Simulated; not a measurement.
# Hf2ScHg3: what a guessed cell relaxes into, part 3 of 3

The task: take a trial cell of Hf2ScHg3 to zero force and stress.

DFT PBE, scalar-relativistic, plane waves, PAW. Earlier steps stand in the parts before.

## (5) Final relaxation

The end of the coarse run is made exact in the group found at a tolerance of 0.06 Å and reduced to its primitive cell.

File input.yaml:

```yaml
crystal:
  lattice:
    - [5.7804742828, 0.0, 0.0]
    - [-2.8902371414, 5.0060375749, 0.0]
    - [0.0, 0.0, 5.000988364]
  atoms:
    - { symbol: Hf, position: [0.6666666667, 0.3333333333, 0.0] }
    - { symbol: Hf, position: [0.3333333333, 0.6666666667, 0.0] }
    - { symbol: Sc, position: [0.0, 0.0, 0.0] }
    - { symbol: Hg, position: [0.5, 0.0, 0.5] }
    - { symbol: Hg, position: [0.5, 0.5, 0.5] }
    - { symbol: Hg, position: [0.0, 0.5, 0.5] }
basis:
  ecutwfc: 420
kpoints:
  mp_grid: { grid: [6, 6, 8] }
hamiltonian:
  xc: pbe
scf:
  occupations: { method: gaussian, width: 0.1 }
output:
  forces: true
  stress: true
  eigenvalues: true
relax:
  adjacent_minimum: "off"
  f_tol: 0.01
  max_steps: 80
  cell: { stress_tol: 0.05 }
```

On the command line:

```bash
dft run input.yaml --threads 1 --pin off --max-ram 2560MiB --backend cpu --events-out ev --progress --plain --runs-dir out
```

Standard output:

```text
Warning: RAYON_NUM_THREADS=1 ignored (pool sized by the plan → 1); use --threads N
Engine: dft, aarch64-unknown-linux-gnu
Pseudopotentials: kind: paw
Pseudopotential: Hf, paw, valence charge 26, recommended cutoff 420 eV (normal), Hf.paw
Pseudopotential: Sc, paw, valence charge 11, recommended cutoff 420 eV (normal), Sc.paw
Pseudopotential: Hg, paw, valence charge 20, recommended cutoff 420 eV (normal), Hg.paw
Functional definition: PBE
  parameter kappa = 0.804
  parameter beta = 0.06672455060314922
  exchange = pbe_x(kappa = kappa, mu = beta*pi^2/3)
  correlation = pbe_c(beta = beta)
Crystal: 6 atoms, lattice volume = 144.715 Å³
Basis set: ecut = 420 eV, 2813 PW (Γ), exchange–correlation on 80×80×72 points (8 copies of the dense FFT grid, shifted against one another)
Bands: 74, of which v1, the nominal top of the filled ones, is band 62 counted from 1 (61 counted from 0)
Symmetry: 24 space group operations
Space group: P6/mmm (ITA 191), of the structure as read, at distance tolerance 5.3e-5 Å
k-points: 35 of 288
Non-local potential: Hf, projectors of the file, l = 0: 3, l = 1: 2, l = 2: 2, l = 3: 3
Non-local potential: Sc, projectors of the file, l = 0: 3, l = 1: 2, l = 2: 3, l = 3: 1
Non-local potential: Hg, projectors of the file, l = 0: 3, l = 1: 2, l = 2: 2, l = 3: 1
PAW form: soft (Blöchl's): semilocal exchange-correlation on the pseudo side does not see the compensation charge
PAW one-centre angular grid: Hf, 590 points (default); XC on 64 Gauss nodes
PAW one-centre angular grid: Sc, 590 points (default); XC on 64 Gauss nodes
PAW one-centre angular grid: Hg, 590 points (default); XC on 64 Gauss nodes
Initial density: superposition of atomic densities (neutral atoms: chi_scale 0, normalization atom), corrected by the library's trained network
Initial wavefunctions: pseudopotential atomic-orbital guess
Functional: x = pbe(κ = 0.804, μ = 0.2195149727645171), c = pbe(β = 0.06672455060314922)
SCF iter   1: F=—  HF=-75018.030416 eV  |F-HF|=—  |Δ(HF+E_count)|=         —  Δρ=4.03e-3  dr2=4.38e-2  ethr=1.77e-3  ⟨swp⟩=5.2  Hψ=7927  notcnv=0  defer=1
preconditioner: auto → LDOS  [metal: Δε(μ)=0.033 eV  Ē_g=10.242 eV  σ=0.100 eV  W_gap=0.19  n_scr=46 (ndim 8)  ℏωp=26.7 eV  f_vac=0.049  D(μ)=6.19/eV (n_scr^D=46)  β→1.0]
SCF iter   2: F=—  HF=-75018.023936 eV  |F-HF|=—  |Δ(HF+E_count)|=   6.48e-3  Δρ=1.45e-3  dr2=3.11e-3  ethr=3.56e-5  ⟨swp⟩=2.2  Hψ=4416  notcnv=0  defer=8
SCF iter   3: F=—  HF=-75018.023919 eV  |F-HF|=—  |Δ(HF+E_count)|=   1.67e-5  Δρ=5.50e-4  dr2=5.55e-4  ethr=2.53e-6  ⟨swp⟩=2.0  Hψ=4147  notcnv=0  defer=8
SCF iter   4: F=—  HF=-75018.023833 eV  |F-HF|=—  |Δ(HF+E_count)|=   8.56e-5  Δρ=2.65e-4  dr2=1.23e-4  ethr=4.51e-7  ⟨swp⟩=2.0  Hψ=4152  notcnv=0  defer=8
SCF iter   5: F=—  HF=-75018.023763 eV  |F-HF|=—  |Δ(HF+E_count)|=   7.07e-5  Δρ=7.20e-5  dr2=4.06e-6  ethr=9.99e-8  ⟨swp⟩=2.0  Hψ=4154  notcnv=0  defer=8
SCF iter   6: F=—  HF=-75018.023786 eV  |F-HF|=—  |Δ(HF+E_count)|=   2.31e-5  Δρ=3.17e-5  dr2=1.69e-6  ethr=3.30e-9  ⟨swp⟩=2.1  Hψ=4175  notcnv=0  defer=8
SCF iter   7: F=-75018.023785 eV  HF=-75018.023785 eV  |F-HF|=2.96e-8  |Δ(HF+E_count)|=   4.03e-7  Δρ=7.91e-6  dr2=7.86e-8  ethr=8.13e-11  ⟨swp⟩=7.3  Hψ=11644  notcnv=0
SCF 1 converged in 7 iterations: F = -75018.023785 eV  dr2 = 7.86e-8
relax step   1: F+E_penalty+E_count = -75018.02378535 eV  Δ(F+E_penalty+E_count) = +0.000e0 eV  max|allowed force component| = 1.064e-16 eV/Å  Δτ_max = 0.0000 Å  P = +0.592 GPa  Ω = 144.715 Å³  (7 SCF iters, dr2 threshold 1.00e-7 eV, accepted)
Crystal: 6 atoms, lattice volume = 146.763 Å³
Basis set: ecut = 420 eV, 2861 PW (Γ), exchange–correlation on 80×80×72 points (8 copies of the dense FFT grid, shifted against one another)
Initial density: handed on by an earlier stage of this run
Initial wavefunctions: those handed on with the density
iter 1 solved again at ethr=2.54e-5 eV; its pass at ethr=3.10e-3 eV (dr2=3.13e-2 eV) is discarded
SCF iter   1: F=—  HF=-75018.031303 eV  |F-HF|=—  |Δ(HF+E_count)|=         —  Δρ=2.32e-3  dr2=3.14e-2  ethr=2.54e-5  ⟨swp⟩=1.1  Hψ=10354  notcnv=0
preconditioner: auto → LDOS  [metal: Δε(μ)=0.010 eV  Ē_g=10.205 eV  σ=0.100 eV  W_gap=0.06  n_scr=46 (ndim 8)  ℏωp=26.5 eV  f_vac=0.047  D(μ)=6.33/eV (n_scr^D=58)  β→1.0]
SCF iter   2: F=—  HF=-75018.024750 eV  |F-HF|=—  |Δ(HF+E_count)|=   6.55e-3  Δρ=1.33e-3  dr2=2.45e-3  ethr=2.54e-5  ⟨swp⟩=2.0  Hψ=3421  notcnv=0
SCF iter   3: F=—  HF=-75018.024600 eV  |F-HF|=—  |Δ(HF+E_count)|=   1.51e-4  Δρ=9.88e-4  dr2=1.70e-3  ethr=1.99e-6  ⟨swp⟩=2.0  Hψ=4746  notcnv=0
SCF iter   4: F=—  HF=-75018.024147 eV  |F-HF|=—  |Δ(HF+E_count)|=   4.53e-4  Δρ=1.56e-4  dr2=3.95e-5  ethr=1.38e-6  ⟨swp⟩=2.1  Hψ=4614  notcnv=0
SCF iter   5: F=—  HF=-75018.024184 eV  |F-HF|=—  |Δ(HF+E_count)|=   3.76e-5  Δρ=3.28e-5  dr2=1.15e-6  ethr=3.21e-8  ⟨swp⟩=2.0  Hψ=3425  notcnv=0
SCF iter   6: F=—  HF=-75018.024185 eV  |F-HF|=—  |Δ(HF+E_count)|=   5.46e-7  Δρ=1.30e-5  dr2=1.61e-7  ethr=4.88e-10  ⟨swp⟩=5.9  Hψ=10473  notcnv=0
SCF iter   7: F=-75018.024185 eV  HF=-75018.024185 eV  |F-HF|=1.15e-9  |Δ(HF+E_count)|=   2.21e-7  Δρ=5.57e-6  dr2=4.08e-8  ethr=1.30e-10  ⟨swp⟩=4.0  Hψ=7473  notcnv=0
SCF 2 converged in 7 iterations: F = -75018.024185 eV  dr2 = 4.08e-8
relax step   2: F+E_penalty+E_count = -75018.02418450 eV  Δ(F+E_penalty+E_count) = -3.991e-4 eV  max|allowed force component| = 1.110e-16 eV/Å  Δτ_max = 0.0000 Å  P = -0.507 GPa  Ω = 146.763 Å³  energy of the carried Pulay correction = -5.336e-4 eV  (7 SCF iters, dr2 threshold 6.00e-7 eV, accepted)
Crystal: 6 atoms, lattice volume = 145.885 Å³
iter 1 solved again at ethr=3.67e-6 eV; its pass at ethr=3.10e-3 eV (dr2=4.52e-3 eV) is discarded
SCF iter   1: F=—  HF=-75018.027032 eV  |F-HF|=—  |Δ(HF+E_count)|=         —  Δρ=9.36e-4  dr2=4.79e-3  ethr=3.67e-6  ⟨swp⟩=2.1  Hψ=9260  notcnv=0
preconditioner: auto → LDOS  [metal: Δε(μ)=0.022 eV  Ē_g=10.179 eV  σ=0.100 eV  W_gap=0.12  n_scr=46 (ndim 8)  ℏωp=26.6 eV  f_vac=0.046  D(μ)=6.08/eV (n_scr^D=46)  β→1.0]
SCF iter   2: F=—  HF=-75018.026027 eV  |F-HF|=—  |Δ(HF+E_count)|=   1.00e-3  Δρ=5.57e-4  dr2=4.04e-4  ethr=3.67e-6  ⟨swp⟩=2.0  Hψ=3424  notcnv=0
SCF iter   3: F=—  HF=-75018.026009 eV  |F-HF|=—  |Δ(HF+E_count)|=   1.83e-5  Δρ=3.60e-4  dr2=2.39e-4  ethr=3.28e-7  ⟨swp⟩=2.0  Hψ=4745  notcnv=0
SCF iter   4: F=—  HF=-75018.025948 eV  |F-HF|=—  |Δ(HF+E_count)|=   6.09e-5  Δρ=5.76e-5  dr2=4.65e-6  ethr=1.94e-7  ⟨swp⟩=2.1  Hψ=4571  notcnv=0
SCF iter   5: F=-75018.025948 eV  HF=-75018.025949 eV  |F-HF|=6.66e-7  |Δ(HF+E_count)|=   2.84e-7  Δρ=1.57e-5  dr2=3.55e-7  ethr=4.88e-10  ⟨swp⟩=6.0  Hψ=10591  notcnv=0
SCF 3 converged in 5 iterations: F = -75018.025948 eV  dr2 = 3.55e-7
relax step   3: F+E_penalty+E_count = -75018.02594788 eV  Δ(F+E_penalty+E_count) = -1.763e-3 eV  max|allowed force component| = 3.238e-17 eV/Å  Δτ_max = 0.0000 Å  P = -0.030 GPa  Ω = 145.885 Å³  energy of the carried Pulay correction = -3.019e-4 eV  (5 SCF iters, dr2 threshold 6.00e-7 eV, accepted)
Crystal: 6 atoms, lattice volume = 145.880 Å³
Basis set: ecut = 420 eV, 2837 PW (Γ), exchange–correlation on 80×80×72 points (8 copies of the dense FFT grid, shifted against one another)
iter 1 solved again at ethr=8.14e-8 eV; its pass at ethr=3.10e-3 eV (dr2=1.00e-4 eV) is discarded
SCF iter   1: F=—  HF=-75018.026069 eV  |F-HF|=—  |Δ(HF+E_count)|=         —  Δρ=1.42e-4  dr2=6.28e-5  ethr=8.14e-8  ⟨swp⟩=2.9  Hψ=11226  notcnv=0
preconditioner: auto → LDOS  [metal: Δε(μ)=0.013 eV  Ē_g=10.192 eV  σ=0.100 eV  W_gap=0.08  n_scr=46 (ndim 8)  ℏωp=26.6 eV  f_vac=0.047  D(μ)=6.16/eV (n_scr^D=46)  β→1.0]
SCF iter   2: F=—  HF=-75018.026084 eV  |F-HF|=—  |Δ(HF+E_count)|=   1.46e-5  Δρ=6.53e-5  dr2=6.43e-6  ethr=5.10e-8  ⟨swp⟩=2.0  Hψ=3969  notcnv=0
SCF iter   3: F=—  HF=-75018.026061 eV  |F-HF|=—  |Δ(HF+E_count)|=   2.34e-5  Δρ=3.50e-5  dr2=1.58e-6  ethr=5.23e-9  ⟨swp⟩=2.0  Hψ=4650  notcnv=0
SCF iter   4: F=—  HF=-75018.026059 eV  |F-HF|=—  |Δ(HF+E_count)|=   1.06e-6  Δρ=1.46e-5  dr2=3.63e-7  ethr=1.28e-9  ⟨swp⟩=2.0  Hψ=4325  notcnv=0
SCF iter   5: F=—  HF=-75018.026059 eV  |F-HF|=—  |Δ(HF+E_count)|=   9.75e-8  Δρ=4.11e-6  dr2=4.90e-8  ethr=2.95e-10  ⟨swp⟩=2.0  Hψ=4152  notcnv=0
SCF iter   6: F=-75018.026059 eV  HF=-75018.026059 eV  |F-HF|=2.79e-9  |Δ(HF+E_count)|=   9.78e-9  Δρ=1.40e-6  dr2=4.37e-9  ethr=3.26e-11  ⟨swp⟩=4.0  Hψ=8511  notcnv=0
SCF 4 converged in 6 iterations: F = -75018.026059 eV  dr2 = 4.37e-9
relax step   4: F+E_penalty+E_count = -75018.02605934 eV  Δ(F+E_penalty+E_count) = -1.115e-4 eV  max|allowed force component| = 6.322e-17 eV/Å  Δτ_max = 0.0000 Å  P = -0.009 GPa  Ω = 145.880 Å³  energy of the carried Pulay correction = -2.969e-4 eV  (6 SCF iters, dr2 threshold 4.01e-8 eV, accepted)
Initial wavefunctions: pseudopotential atomic-orbital guess (no wavefunctions were taken with the density)
iter 1 solved again at ethr=8.09e-8 eV; its pass at ethr=3.10e-3 eV (dr2=9.95e-5 eV) is discarded
SCF iter   1: F=—  HF=-75018.025973 eV  |F-HF|=—  |Δ(HF+E_count)|=         —  Δρ=1.50e-4  dr2=8.06e-7  ethr=8.09e-8  ⟨swp⟩=3.0  Hψ=14008  notcnv=0
preconditioner: auto → LDOS  [metal: Δε(μ)=0.013 eV  Ē_g=10.190 eV  σ=0.100 eV  W_gap=0.08  n_scr=46 (ndim 8)  ℏωp=26.6 eV  f_vac=0.047  D(μ)=6.15/eV (n_scr^D=46)  β→1.0]
SCF iter   2: F=—  HF=-75018.026356 eV  |F-HF|=—  |Δ(HF+E_count)|=   3.83e-4  Δρ=7.97e-6  dr2=7.05e-8  ethr=6.55e-10  ⟨swp⟩=2.1  Hψ=4704  notcnv=0
SCF iter   3: F=—  HF=-75018.026355 eV  |F-HF|=—  |Δ(HF+E_count)|=   3.50e-7  Δρ=7.62e-6  dr2=7.21e-8  ethr=5.73e-11  ⟨swp⟩=2.5  Hψ=4763  notcnv=0
SCF iter   4: F=—  HF=-75018.026355 eV  |F-HF|=—  |Δ(HF+E_count)|=   2.31e-7  Δρ=2.83e-6  dr2=1.17e-8  ethr=5.73e-11  ⟨swp⟩=2.0  Hψ=4331  notcnv=0
SCF iter   5: F=—  HF=-75018.026355 eV  |F-HF|=—  |Δ(HF+E_count)|=   1.38e-8  Δρ=7.98e-7  dr2=1.43e-9  ethr=9.52e-12  ⟨swp⟩=2.0  Hψ=4334  notcnv=0
SCF iter   6: F=—  HF=-75018.026355 eV  |F-HF|=—  |Δ(HF+E_count)|=  5.09e-10  Δρ=1.50e-7  dr2=7.12e-11  ethr=1.16e-12  ⟨swp⟩=2.0  Hψ=4333  notcnv=0
SCF iter   7: F=-75018.026355 eV  HF=-75018.026355 eV  |F-HF|=4.37e-11  |Δ(HF+E_count)|=  1.46e-11  Δρ=3.25e-8  dr2=1.89e-12  ethr=1.00e-12  ⟨swp⟩=4.0  Hψ=8361  notcnv=0
SCF 5 converged in 7 iterations: F = -75018.026355 eV  dr2 = 1.89e-12
relax step   5: F+E_penalty+E_count = -75018.02635541 eV  Δ(F+E_penalty+E_count) = -2.961e-4 eV  max|allowed force component| = 6.322e-17 eV/Å  Δτ_max = 0.0000 Å  P = -0.010 GPa  Ω = 145.880 Å³  stress off target by 4.40e-2 GPa  SCF on the basis re-selected at this cell (its energy is not comparable with the rows above)  (7 SCF iters)
basis re-selected at this cell: Δ(F+E_penalty+E_count) = -2.961e-4 eV, ΔP = -0.001 GPa vs the last step (what re-selecting the basis moved, of the pressure what is left beyond the Pulay correction that the steps carried, after the strain that the cell walked since its last selection, with what the two solves' SCF thresholds leave and, on support functions, any second-order correction that the steps lacked; it is no measure of the basis error at this ecutwfc). This SCF's stress stands 4.40e-2 GPa from its target on what of the cell is left free (relax.cell.stress_tol is 5.00e-2 GPa) and its largest allowed force component is 6.32e-17 eV/Å (relax.f_tol is 1.00e-2 eV/Å): within both
SCF converged after 7 iterations
Free energy (F): -75018.026355 eV
Harris-Foulkes:  -75018.026355 eV  (|F-HF|=4.37e-11)
Internal energy: -75017.995610 eV  (E = F + TS)
E sigma→0 (E₀):  -75018.010983 eV
Entropy (-TS):   -0.030746 eV (-5.124 meV/atom)
Fermi energy:    14.917417 eV
--- Per-component energies (eV) ---
  E_band       = -1494.323426
  E_kinetic    = 2912.868043
  E_local      = -21807.391506  (includes V_loc(G=0)·N_el)
  E_nonlocal   = -2197.517913
  E_hartree    = 9814.267203
  E_xc         = -1366.128648
  E_vxc        = -1449.311105  (∫ρ·V_xc dr)
  E_paw        = -44636.348421  (= ΣΔE_a)
  E_vpaw       = 1418.491878  (= ΣTr[D̂ρ^β])
  E_aug_tail   = 0.002791  (compensation charges beyond the density's cutoff)
  E_ewald      = -17737.747158
  E_smearing   = -0.030746  (= −TS)
  E_closure    = 0.000000  (closes the sum)
  Σ components = -75018.026355   (vs F -75018.026355, Δ=0.00e0)
--- Forces (eV/Å), atoms counted from 1 ---
  atom   1  Hf     0.00000000     0.00000000     0.00000000
  atom   2  Hf     0.00000000    -0.00000000    -0.00000000
  atom   3  Sc     0.00000000     0.00000000     0.00000000
  atom   4  Hg     0.00000000     0.00000000     0.00000000
  atom   5  Hg     0.00000000     0.00000000     0.00000000
  atom   6  Hg     0.00000000     0.00000000     0.00000000
  max |Σ_I F_I| component: 1.85e-17 eV/Å
--- Stress (GPa, compression-positive) ---
        0.006439       0.000000      -0.000000
        0.000000       0.006439      -0.000000
       -0.000000      -0.000000      -0.043969
  P = ⅓ Tr σ = -0.0104 GPa (-0.104 kbar)
--- Band table (eV; the first three rows and the last of 35) ---
  k-point 0: bands = ["-100.3091", "-100.3057", "-100.3057", "-48.8412", "-48.7647", "-48.7647", "-48.7301", "-48.7210", "-48.7210", "-48.6851", "-48.6851", "-48.6604", "-47.2636", "-47.2494", "-35.4667", "-16.0033", "-15.9733", "-15.9219", "-15.9219", "-15.7650", "-15.7650", "-14.2156", "-13.9705", "-13.9705", "2.7520", "2.7520", "2.7520", "2.7606", "2.7649", "2.7649", "2.7711", "2.7741", "2.7741", "2.7757", "2.7771", "2.7771", "2.7997", "2.7999", "5.2719", "6.6794", "6.6794", "6.8187", "7.0675", "7.3801", "7.3801", "7.3817", "7.9941", "7.9941", "8.3283", "8.3283", "8.3877", "8.5018", "8.5018", "9.3988", "12.0331", "13.1170", "13.5345", "13.5345", "13.7861", "13.7861", "14.5054", "14.5817", "14.5817", "15.9740", "15.9740", "16.0169", "16.2276", "16.2276", "17.5694", "17.5694", "17.9991", "17.9991", "18.3006", "18.3006"]
  k-point 1: bands = ["-100.3091", "-100.3057", "-100.3057", "-48.8412", "-48.7647", "-48.7647", "-48.7303", "-48.7211", "-48.7211", "-48.6851", "-48.6851", "-48.6604", "-47.2634", "-47.2494", "-35.4667", "-16.0050", "-15.9726", "-15.9215", "-15.9215", "-15.7652", "-15.7652", "-14.2158", "-13.9705", "-13.9705", "2.7510", "2.7526", "2.7526", "2.7607", "2.7642", "2.7642", "2.7712", "2.7736", "2.7736", "2.7756", "2.7774", "2.7774", "2.7997", "2.7999", "5.3229", "6.6777", "6.6777", "6.7492", "7.1555", "7.3926", "7.3926", "7.3937", "7.9772", "7.9772", "8.3285", "8.3285", "8.3863", "8.5036", "8.5036", "9.3988", "12.2503", "12.5522", "13.4999", "13.4999", "13.8171", "13.8171", "14.5715", "14.5715", "14.6907", "15.8680", "15.8680", "16.0813", "16.2481", "16.2481", "17.7358", "17.7358", "17.7480", "17.7480", "18.6332", "18.6332"]
  k-point 2: bands = ["-100.3091", "-100.3057", "-100.3057", "-48.8410", "-48.7647", "-48.7647", "-48.7307", "-48.7211", "-48.7211", "-48.6851", "-48.6851", "-48.6604", "-47.2629", "-47.2496", "-35.4667", "-16.0091", "-15.9709", "-15.9205", "-15.9205", "-15.7655", "-15.7655", "-14.2162", "-13.9705", "-13.9705", "2.7485", "2.7543", "2.7543", "2.7610", "2.7625", "2.7625", "2.7716", "2.7724", "2.7724", "2.7754", "2.7779", "2.7779", "2.7997", "2.7999", "5.4421", "6.5942", "6.6727", "6.6727", "7.3429", "7.4218", "7.4218", "7.5140", "7.9381", "7.9381", "8.3312", "8.3312", "8.3831", "8.5078", "8.5078", "9.3988", "11.4827", "12.8156", "13.4272", "13.4272", "13.8875", "13.8875", "14.5441", "14.5441", "14.8212", "15.6327", "15.6327", "16.2551", "16.2672", "16.2672", "17.4827", "17.4827", "18.2859", "18.2859", "19.0333", "19.0333"]
  k-point 34: bands = ["-100.3074", "-100.3074", "-100.3057", "-48.7997", "-48.7997", "-48.7559", "-48.7262", "-48.7262", "-48.7211", "-48.6940", "-48.6759", "-48.6759", "-47.2561", "-47.2561", "-35.4667", "-15.9917", "-15.9917", "-15.9369", "-15.8439", "-15.8439", "-15.7436", "-14.2170", "-13.9718", "-13.9718", "2.7526", "2.7526", "2.7550", "2.7571", "2.7571", "2.7621", "2.7670", "2.7760", "2.7760", "2.7827", "2.7869", "2.7869", "2.7877", "2.7877", "6.9160", "6.9160", "7.0265", "7.0609", "7.0609", "7.5741", "7.6876", "7.6876", "7.8456", "7.9528", "7.9528", "8.0252", "8.0252", "8.1257", "8.4392", "9.4416", "9.4416", "10.9326", "12.1427", "12.1427", "13.7182", "14.7322", "15.3332", "15.3332", "15.7222", "15.7222", "16.4703", "16.7020", "16.7020", "16.9665", "16.9665", "17.0318", "17.4415", "17.9508", "17.9508", "18.8732"]
--- Relaxed structure (4 steps of the walk, 4 accepted, 1 SCFs on fresh bases) ---
  F+E_penalty+E_count = -75018.02635541 eV   max|allowed force component| = 6.322e-17 eV/Å   (the final SCF, on the basis selected at the relaxed cell)
  cell:  # Å, volume = 145.8803 Å³
    - [5.806584767695217, -2.2088264038656856e-36, -4.859418088504507e-35]
    - [-2.9032923838476083, 5.028649918051821, 2.4297090442522536e-35]
    - [-5.732911143615094e-35, 0.0, 4.996022029962418]
  atoms:
    - { symbol: Hf, position: [0.6666666666666667, 0.3333333333333333, -4.285684414373763e-35] }
    - { symbol: Hf, position: [0.33333333333333326, 0.6666666666666666, -4.2856844143737627e-35] }
    - { symbol: Sc, position: [-6.260481708144055e-35, -9.985391333715972e-36, -2.74123340076949e-36] }
    - { symbol: Hg, position: [0.5, -5.376749179693219e-36, 0.5000000000000001] }
    - { symbol: Hg, position: [0.5, 0.5, 0.5000000000000001] }
    - { symbol: Hg, position: [4.936560278522064e-36, 0.5, 0.5000000000000001] }
```

Run time: 3.5 min. Hardware: 1 thread of Arm Neoverse N1, shared host; peak memory 0.61 GiB.

Step by step:

```
step  E - E(step 1) (eV/cell)  largest force component (eV/Å)  pressure (GPa)  volume (Å³)
   1                   0.0000                          0.0000            0.59       144.71
   2                  -0.0004                          0.0000           -0.51       146.76
   3                  -0.0022                          0.0000           -0.03       145.89
   4                  -0.0023                          0.0000           -0.01       145.88
   5                  -0.0026                          0.0000           -0.01       145.88
```

Step 1 is the start. Step 5 repeats the geometry before it on a plane-wave basis chosen anew for that cell, so its energy need not be comparable with the rows above.

|  | before | after | change |
| --- | --- | --- | --- |
| a (Å) | 5.780 | 5.807 | +0.5 % |
| b (Å) | 5.780 | 5.807 | +0.5 % |
| c (Å) | 5.001 | 4.996 | -0.1 % |
| volume (Å³/atom) | 24.12 | 24.31 | +0.8 % |
| shortest distance (Å) | 2.890 | 2.903 | +0.5 % |
| space group (0.01 Å) | P6/mmm | P6/mmm | same |

The run keeps the 24 symmetry operations of the start, so it could not have lowered the symmetry.

## (6) Changing settings: occupations.method tetrahedron_uncorrected, spin_polarized true, width left out

File input.yaml:

```yaml
crystal:
  lattice:
    - [5.8065847677, 0.0, 0.0]
    - [-2.9032923838, 5.0286499181, 0.0]
    - [0.0, 0.0, 4.99602203]
  atoms:
    - { symbol: Hf, position: [0.6666666667, 0.3333333333, 0.0] }
    - { symbol: Hf, position: [0.3333333333, 0.6666666667, 0.0] }
    - { symbol: Sc, position: [0.0, 0.0, 0.0] }
    - { symbol: Hg, position: [0.5, 0.0, 0.5] }
    - { symbol: Hg, position: [0.5, 0.5, 0.5] }
    - { symbol: Hg, position: [0.0, 0.5, 0.5] }
basis:
  ecutwfc: 420
kpoints:
  mp_grid: { grid: [6, 6, 8] }
hamiltonian:
  xc: pbe
scf:
  occupations: { method: tetrahedron_uncorrected }
output:
  forces: true
  eigenvalues: true
  stress: true
magnetization:
  spin_polarized: true
```

On the command line:

```bash
dft run input.yaml --threads 1 --pin off --max-ram 2560MiB --backend cpu --events-out ev --progress --plain --runs-dir out
```

Standard output, shortened:

```text
Warning: RAYON_NUM_THREADS=1 ignored (pool sized by the plan → 1); use --threads N
[...]
[... 5 set-up lines as earlier in the session ...]
[...]
Crystal: 6 atoms, lattice volume = 145.880 Å³
[...]
  atom   3  Sc     0.00000000     0.00000000     0.00000000
  atom   4  Hg     0.00000000     0.00000000     0.00000000
  atom   5  Hg    -0.00000000     0.00000000     0.00000000
  atom   6  Hg    -0.00000000    -0.00000000     0.00000000
[...]
--- Stress (GPa, compression-positive) ---
        0.120022      -0.000000       0.000000
       -0.000000       0.120022       0.000000
        0.000000       0.000000      -0.122752
  P = ⅓ Tr σ = 0.0391 GPa (0.391 kbar)
--- Band table (eV; the first three rows and the last of 70) ---
[...]
```

Run time: 1.7 min. Hardware: 1 thread of Arm Neoverse N1, shared host; peak memory 0.8 GiB.

```
    run     ending        energy change  pressure (GPa)  gap (eV)  force (eV/Å)  cycles     time
 step 5  converged                    0             0.0      0.00          0.00       -  3.5 min
variant  converged  +7.1 meV/atom (σ→0)             0.0      0.00          0.00      18  1.7 min
```

Changing the smearing and spin polarisation moves the energy by +7.1 meV/atom (σ→0 values). The moments died out, so spin adds nothing to this shift.

## (7) Summary of results

This closing draws on all 3 parts. Changes of volume or cell count from the first structure of part 1.

| quantity | value |
| --- | --- |
| symmetry at the end (tolerance 0.05 Å) | space group P6/mmm (No. 191) |
| conventional cell | a = 5.807 Å, b = 5.807 Å, c = 4.996 Å, α = 90.00°, β = 90.00°, γ = 120.00° |
| volume | 24.31 Å³/atom |
| energy over the elements | +0.14 eV/atom |
| gap on the mesh | none (metal) |

**Reading.** The space group P6/mmm (No. 191) is kept, and the volume per atom grows by 11.0 % from the first guess. With a positive formation energy it can't be a ground state. No finished test with a distortion of lower symmetry is shown, so the end may be a saddle point. Spin-orbit coupling is left out for Hf, Hg. Other magnetic orders were not searched.
